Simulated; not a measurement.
# LuAgO2 (R-3m): further runs

Runs on LuAgO2. Level: r2SCAN. Tasks: band structure.

All numbers are computed with an electronic-structure code; they aren't measurements. Logs are shortened: lines on timing, memory, paths and dates and some standing lists are left out, and cuts for length are marked.

**1. The crystal as given**

The structure is trigonal, space group R-3m (No. 166). The conventional cell has a = 3.374 Å, b = 3.374 Å, c = 18.590 Å, α = 90.00°, β = 90.00°, γ = 120.00°. Lu (site symmetry -3m) has 6 O at 2.20 Å as nearest neighbours. Ag (site symmetry -3m) is surrounded by 2 O at 2.07 Å. O (site symmetry 3m) is surrounded by 1 Ag at 2.07 Å and 3 Lu at 2.20 Å.

The cell comes from a database or a generator and needn't be the stable form of this composition.

**2. Band structure, r2SCAN**

File input.yaml:

```yaml
crystal:
  lattice:
    - [1.686802142, 0.9738756708, 6.19663095]
    - [-1.686802142, 0.9738756708, 6.19663095]
    - [0.0, -1.9477513415, 6.19663095]
  atoms:
    - { symbol: Lu, position: [0.5, 0.5, 0.5] }
    - { symbol: Ag, position: [0.0, 0.0, 0.0] }
    - { symbol: O, position: [0.11110026, 0.11110026, 0.11110026] }
    - { symbol: O, position: [0.88889974, 0.88889974, 0.88889974] }
hamiltonian:
  xc: r2scan
  pseudopotentials: { kind: paw }
kpoints:
  mp_grid: { grid: [9, 9, 9] }
  band_path:
    path:
      - [[0.0, 0.0, 0.0], [0.5, 0.0, 0.0], [0.5, 0.1831332884, -0.1831332884]]
      - [[0.8168667116, 0.5, 0.1831332884], [0.5, 0.5, 0.5], [0.0, 0.0, 0.0], [0.3415666442, 0.0, -0.3415666442]]
      - [[0.6584333558, 0.3415666442, 0.0], [0.5, 0.5, 0.0], [0.6584333558, 0.6584333558, 0.1831332884], [0.5, 0.5, 0.5]]
      - [[0.5, 0.0, 0.0], [0.8168667116, 0.3415666442, 0.3415666442]]
    npoints: 14
scf:
  occupations: { method: fermi_dirac, width: 0.05 }
  n_extra_bands: 10
output:
  forces: true
  stress: true
  eigenvalues: true
  fatbands: true
```

Potentials or basis: built-in PAW.

Run with:

```bash
> dft run input.yaml --threads 2 --pin off --max-ram 5632MiB --backend cpu --events-out ev --progress --plain --runs-dir out
```

Output:

```text
Warning: RAYON_NUM_THREADS=2 ignored (pool sized by the plan → 2); use --threads N
basis.fft_grid_basis auto: the FFT boxes are laid along the combinations [[1, 0, -1], [0, 1, -1], [0, 0, 1]] of the cell's own vectors, 3.374, 3.374 and 6.496 Å long. The dense box has 25×25×48 points. Along the cell's own vectors, as sized, it would have 48×48×48, 3.69 times as many. Of the 12 symmetry operations that the crystal satisfies within crystal.symmetry.tolerance (time reversal apart; of a slab, those that keep its plane) the dense box along the cell's own vectors carries 12, and the one as laid loses 8 of those. basis.fft_grid_basis: typed keeps the cell's own vectors: state it where this run's energies or levels are differenced outside the engine with another run's, or held beside a run that keeps those vectors.
Lu: projections on atomic orbitals take those of the free atom [Kr 4d10] 4f14 5s2 5p6 5d1 6s2, of charge +0.00 (hamiltonian.pseudopotentials.projection_atoms); the dataset's partial waves leave at most 5.1e-5 of an orbital's norm unspanned inside its sphere
scf.n_extra_bands = 10 over 28 filled bands (N_el = 56.0): the run solves 38 bands
Engine: dft, aarch64-unknown-linux-gnu
Pseudopotentials: kind: paw
Pseudopotential: Lu, paw, valence charge 25, recommended cutoff 500 eV (meta_gga), Lu.paw
Pseudopotential: Ag, paw, valence charge 19, recommended cutoff 500 eV (meta_gga), Ag.paw
Pseudopotential: O, paw, valence charge 6, recommended cutoff 500 eV (meta_gga), O.paw
Functional definition: r2SCAN
  parameter k0 = 0.174
  parameter k1 = 0.065
  parameter a1 = 4.9479
  exchange = r2scan_x(k0 = k0, k1 = k1, a1 = a1)
  correlation = r2scan_c
Crystal: 4 atoms, lattice volume = 61.077 Å³
Basis set: ecut = 500 eV, 1535 PW (Γ), FFT grids on a1−a3, a2−a3, a3, exchange–correlation on 100×100×192 points (64 copies of the dense FFT grid, shifted against one another)
Bands: 38, of which v1, the nominal top of the filled ones, is band 28 counted from 1 (27 counted from 0)
Symmetry: 12 space group operations
Space group: R-3m (ITA 166), of the structure as read, at distance tolerance 3.9e-5 Å
k-points: 85 of 729
Non-local potential: Lu, projectors of the file, l = 0: 3, l = 1: 2, l = 2: 2, l = 3: 3
Non-local potential: Ag, projectors of the file, l = 0: 3, l = 1: 2, l = 2: 2, l = 3: 1
Non-local potential: O, projectors of the file, l = 0: 2, l = 1: 2, l = 2: 1
PAW form: soft (Blöchl's): semilocal exchange-correlation on the pseudo side does not see the compensation charge
PAW frozen core: Lu, regenerated for the run's functional (the file was generated under x = pbe(κ = 0.804, μ = 0.2195149727645171), c = pbe(β = 0.06672455060314922))
PAW frozen core: Ag, regenerated for the run's functional (the file was generated under x = pbe(κ = 0.804, μ = 0.2195149727645171), c = pbe(β = 0.06672455060314922))
PAW frozen core: O, regenerated for the run's functional (the file was generated under x = pbe(κ = 0.804, μ = 0.2195149727645171), c = pbe(β = 0.06672455060314922))
PAW one-centre angular grid: Lu, 974 points (default); XC on 160 Gauss nodes
PAW one-centre angular grid: Ag, 590 points (default); XC on 160 Gauss nodes
PAW one-centre angular grid: O, 302 points (default); XC on 160 Gauss nodes
Initial density: superposition of atomic densities (neutral atoms: chi_scale 0, normalization atom), corrected by the library's trained network
Initial wavefunctions: pseudopotential atomic-orbital guess
Functional: x = r2scan, c = r2scan; τ floored in thin density (d = 2e-4 eV/Å³)
SCF iter   1: F=—  HF=-23489.461014 eV  |F-HF|=—  |Δ(HF+E_count)|=         —  Δρ=9.94e-3  dr2=4.67e-2  dr2_τ=1.55e-1  ethr=1.77e-3  ⟨swp⟩=5.0  Hψ=14792  notcnv=0
preconditioner: auto → Resta (q_TF=auto, 2.689 Å⁻¹)  ε∞=5.0  [insulator: Δε(μ)=2.540 eV  Ē_g=16.108 eV  σ=0.050 eV  W_gap=1.00  n_scr=22 (ndim 8)  ℏωp=32.2 eV  f_vac=0.080  D(μ)=0.00/eV (n_scr^D=0)  ε∞_Penn≈5.0]
SCF iter   2: F=—  HF=-23489.517260 eV  |F-HF|=—  |Δ(HF+E_count)|=   5.62e-2  Δρ=6.31e-3  dr2=1.50e-2  dr2_τ=4.00e-3  ethr=8.34e-5  ⟨swp⟩=3.1  Hψ=9200  notcnv=0  defer=323
SCF iter   3: F=—  HF=-23489.504778 eV  |F-HF|=—  |Δ(HF+E_count)|=   1.25e-2  Δρ=3.81e-3  dr2=4.73e-3  dr2_τ=5.63e-4  ethr=2.68e-5  ⟨swp⟩=3.0  Hψ=6596  notcnv=0  defer=323
SCF iter   4: F=—  HF=-23489.504722 eV  |F-HF|=—  |Δ(HF+E_count)|=   5.57e-5  Δρ=8.84e-4  dr2=3.86e-4  dr2_τ=3.99e-5  ethr=8.45e-6  ⟨swp⟩=1.2  Hψ=3964  notcnv=0  defer=323
SCF iter   5: F=—  HF=-23489.504731 eV  |F-HF|=—  |Δ(HF+E_count)|=   9.04e-6  Δρ=2.21e-4  dr2=2.29e-5  dr2_τ=3.77e-6  ethr=6.89e-7  ⟨swp⟩=2.1  Hψ=4740  notcnv=0  defer=323
SCF iter   6: F=—  HF=-23489.504734 eV  |F-HF|=—  |Δ(HF+E_count)|=   2.91e-6  Δρ=1.02e-4  dr2=5.25e-6  dr2_τ=5.83e-7  ethr=4.09e-8  ⟨swp⟩=2.0  Hψ=5178  notcnv=0  defer=323
SCF iter   7: F=—  HF=-23489.504736 eV  |F-HF|=—  |Δ(HF+E_count)|=   2.69e-6  Δρ=2.08e-5  dr2=2.14e-7  dr2_τ=2.24e-8  ethr=9.38e-9  ⟨swp⟩=2.0  Hψ=4630  notcnv=0  defer=323
SCF iter   8: F=-23489.504736 eV  HF=-23489.504736 eV  |F-HF|=6.25e-8  |Δ(HF+E_count)|=   1.54e-9  Δρ=1.14e-5  dr2=7.13e-8  dr2_τ=5.96e-9  ethr=1.79e-10  ⟨swp⟩=12.0  Hψ=19131  notcnv=0
SCF 1 converged in 8 iterations: F = -23489.504736 eV  dr2 = 7.13e-8
NSCF: frozen V_eff on 130 k-points
SCF converged after 8 iterations
Free energy (F): -23489.504736 eV
Harris-Foulkes:  -23489.504736 eV  (|F-HF|=6.25e-8)
Internal energy: -23489.504736 eV  (E = F + TS)
E sigma→0 (E₀):  -23489.504736 eV
Fermi energy:    12.374439 eV
--- Per-component energies (eV) ---
  E_band       = -323.330548
  E_kinetic    = 1303.667144
  E_local      = -10411.237988  (includes V_loc(G=0)·N_el)
  E_nonlocal   = 748.877190
  E_hartree    = 4447.952758
  E_xc         = -541.230411
  E_vxc        = -768.478334  (∫ρ·V_xc dr)
  E_paw        = -11627.404091  (= ΣΔE_a)
  E_vpaw       = -140.596263  (= ΣTr[D̂ρ^β])
  E_aug_tail   = 0.001985  (compensation charges beyond the density's cutoff)
  E_vtau       = 48.534972  (kinetic-family band-sum trace: ∫τ·v_τ [+ j·A + Jᵃ·Aᵃ] dr)
  E_ewald      = -7410.235654
  E_core_change = 0.104330  (= ΣΔE_core)
  E_smearing   = -0.000000  (= −TS)
  E_closure    = 0.000000  (closes the sum)
  Σ components = -23489.504736   (vs F -23489.504736, Δ=0.00e0)
--- Forces (eV/Å), atoms counted from 1 ---
  atom   1  Lu    -0.00000000     0.00000000     0.00000000
  atom   2  Ag    -0.00000000     0.00000000     0.00000000
  atom   3  O     -0.00000000    -0.00000000    -0.31574780
  atom   4  O      0.00000000     0.00000000     0.31574780
  max |Σ_I F_I| component: 2.31e-18 eV/Å
--- Stress (GPa, compression-positive) ---
        3.225932       0.000000       0.000000
        0.000000       3.225932      -0.000000
        0.000000      -0.000000       2.578963
  P = ⅓ Tr σ = 3.0103 GPa (30.103 kbar)
--- Band table (eV; the first three rows and the last of 85) ---
  k-point 0: bands = ["-81.7273", "-44.4070", "-44.3254", "-44.3254", "-44.0299", "-14.5360", "-13.9160", "-13.9160", "-7.6709", "-6.2477", "5.2188", "6.9966", "6.9966", "7.6953", "7.9135", "8.1791", "8.1791", "8.3209", "8.3209", "8.9214", "8.9798", "8.9798", "9.0730", "9.1767", "9.1767", "9.8581", "10.3400", "10.3400", "13.5569", "17.8233", "17.8233", "18.0405", "18.0840", "20.5143", "22.4568", "22.4568", "24.0291", "27.1484"]
  k-point 1: bands = ["-81.7272", "-44.4068", "-44.3274", "-44.3259", "-44.0257", "-14.5046", "-14.0468", "-13.9339", "-7.5011", "-6.3338", "5.3245", "6.8825", "7.0548", "7.8168", "8.0016", "8.1343", "8.2427", "8.3124", "8.3270", "8.9143", "8.9770", "8.9850", "9.0178", "9.1422", "9.2427", "9.9568", "10.0633", "10.2632", "13.8069", "17.4501", "18.0627", "18.1257", "18.4245", "20.6026", "22.4766", "22.5462", "24.7446", "25.7900"]
  k-point 2: bands = ["-81.7269", "-44.4063", "-44.3326", "-44.3273", "-44.0152", "-14.4412", "-14.3328", "-13.9789", "-7.1210", "-6.5248", "5.5942", "6.7472", "7.2025", "7.6886", "7.9316", "8.1792", "8.2678", "8.4745", "8.6711", "8.8862", "8.9385", "8.9900", "9.0184", "9.0808", "9.2621", "9.5891", "10.1736", "10.1929", "14.2969", "17.0496", "18.2877", "18.6700", "18.7740", "20.9939", "22.5690", "22.7527", "23.2894", "25.4218"]
  k-point 84: bands = ["-81.7272", "-44.4069", "-44.3274", "-44.3259", "-44.0256", "-14.5088", "-14.0461", "-13.9340", "-7.3594", "-6.5052", "6.2328", "6.7826", "7.4348", "7.5509", "7.5959", "7.6970", "8.0616", "8.2192", "8.2589", "8.8566", "8.8658", "8.9261", "8.9854", "8.9992", "9.0858", "9.4744", "10.6075", "10.7620", "14.9110", "16.0978", "17.5876", "18.0090", "19.2839", "21.2713", "22.2540", "22.8570", "24.7382", "25.5344"]
```

Run time: 26 s. Hardware: 2 threads of Arm Neoverse V2, shared host; peak memory 0.61 GiB.

Results:

| Quantity | Value |
| --- | --- |
| Free energy | -23489.5047 eV |
| Pressure | 3.0 GPa |
| Largest force | 0.316 eV/Å |
| Band gap on the k mesh | 2.52 eV, indirect (least direct gap 3.22 eV) |
| Band gap along the path | 2.49 eV, indirect (least direct gap 3.22 eV) |

Forces in eV/Å, atoms in the order of the input:
```
Lu   0.000  0.000  0.000
Ag   0.000  0.000  0.000
O    0.000  0.000 -0.316
O    0.000  0.000  0.316
```

Levels at the corners of the path, in eV from the valence-band top:
| point | band 26 | band 27 | band 28 | band 29 | band 30 | band 31 |
| --- | --- | --- | --- | --- | --- | --- |
| Γ | -1.21 | -0.72 | -0.72 | 2.49 | 6.76 | 6.76 |
| L | -0.90 | -0.67 | 0.00 | 3.44 | 5.61 | 6.43 |
| B1 | -1.54 | -0.81 | -0.16 | 5.27 | 5.56 | 6.76 |
| B | -1.54 | -0.81 | -0.16 | 5.27 | 5.56 | 6.76 |
| Z | -1.69 | -0.21 | -0.21 | 4.00 | 4.61 | 6.70 |
| Γ | -1.21 | -0.72 | -0.72 | 2.49 | 6.76 | 6.76 |
| X | -1.55 | -0.79 | -0.16 | 5.17 | 5.72 | 6.78 |
| Q | -1.55 | -0.79 | -0.16 | 5.17 | 5.72 | 6.78 |
| F | -1.31 | -1.25 | -0.34 | 3.93 | 5.59 | 6.39 |
| P1 | -1.15 | -0.97 | -0.24 | 3.70 | 5.63 | 6.44 |
| Z | -1.69 | -0.21 | -0.21 | 4.00 | 4.61 | 6.70 |
| L | -0.90 | -0.67 | 0.00 | 3.44 | 5.61 | 6.43 |
| P | -1.15 | -0.97 | -0.24 | 3.70 | 5.63 | 6.44 |

Caveat: spin-orbit coupling is left out, which moves the levels of the heavy elements; the PAW data sets come from PBE, with cores solved anew for the run's functional, which leaves a small shift of forces and pressure.

**3. Band structure, r2SCAN, spin-orbit coupling, no magnetisation**

input.yaml: that of step 2 with these lines changed.

```diff
@@ -12,3 +12,6 @@
   xc: r2scan
-  pseudopotentials: { kind: paw }
+  pseudopotentials: { kind: paw_fr }
+magnetization:
+  noncollinear: true
+  spin_orbit: true
 kpoints:
@@ -29,2 +32,6 @@
   eigenvalues: true
-  fatbands: true
+  fatbands: false
+  write_density: true
+  write_potential: true
+  elf: true
+  volumetric_format: npy
```

Potentials or basis: built-in PAW.

Run with:

```bash
> dft run input.yaml --threads 2 --pin off --max-ram 5632MiB --backend cpu --events-out ev --progress --plain --runs-dir out
```

Wall time 3.7 min (2 threads of Arm Neoverse V2, shared host); peak memory 1.3 GiB.

Results (log left out):

- Free energy: -23456.9326 eV
- Pressure: 2.8 GPa
- Largest force: 0.302 eV/Å
- Band gap on the k mesh: 2.46 eV, indirect (least direct gap 2.93 eV)
- Band gap along the path: 2.43 eV, indirect (least direct gap 2.93 eV)

Forces on the atoms (eV/Å):
```
Lu   0.000  0.000  0.000
Ag   0.000  0.000  0.000
O    0.000  0.000 -0.302
O    0.000  0.000  0.302
```

Stress tensor (GPa, compression positive):
```
2.98 0.00 0.00
0.00 2.98 0.00
0.00 0.00 2.44
```

Levels at the corners of the path, in eV from the valence-band top:
| point | band 53 | band 54 | band 55 | band 56 | band 57 | band 58 | band 59 | band 60 |
| --- | --- | --- | --- | --- | --- | --- | --- | --- |
| Γ | -0.70 | -0.70 | -0.49 | -0.49 | 2.43 | 2.43 | 6.64 | 6.64 |
| L | -0.62 | -0.62 | 0.00 | 0.00 | 3.37 | 3.37 | 5.54 | 5.54 |
| B1 | -0.77 | -0.77 | -0.18 | -0.18 | 5.20 | 5.20 | 5.49 | 5.49 |
| B | -0.77 | -0.77 | -0.18 | -0.18 | 5.20 | 5.20 | 5.49 | 5.49 |
| Z | -0.20 | -0.20 | -0.15 | -0.15 | 3.94 | 3.94 | 4.54 | 4.54 |
| Γ | -0.70 | -0.70 | -0.49 | -0.49 | 2.43 | 2.43 | 6.64 | 6.64 |
| X | -0.76 | -0.76 | -0.18 | -0.18 | 5.10 | 5.10 | 5.65 | 5.65 |
| Q | -0.76 | -0.76 | -0.18 | -0.18 | 5.10 | 5.10 | 5.65 | 5.65 |
| F | -0.88 | -0.88 | -0.38 | -0.38 | 3.86 | 3.86 | 5.52 | 5.52 |
| P1 | -0.82 | -0.82 | -0.26 | -0.26 | 3.63 | 3.63 | 5.56 | 5.56 |
| Z | -0.20 | -0.20 | -0.15 | -0.15 | 3.94 | 3.94 | 4.54 | 4.54 |
| L | -0.62 | -0.62 | 0.00 | 0.00 | 3.37 | 3.37 | 5.54 | 5.54 |
| P | -0.82 | -0.82 | -0.26 | -0.26 | 3.63 | 3.63 | 5.56 | 5.56 |

Caveat: the PAW data sets come from PBE, with cores solved anew for the run's functional, which leaves a small shift of forces and pressure.
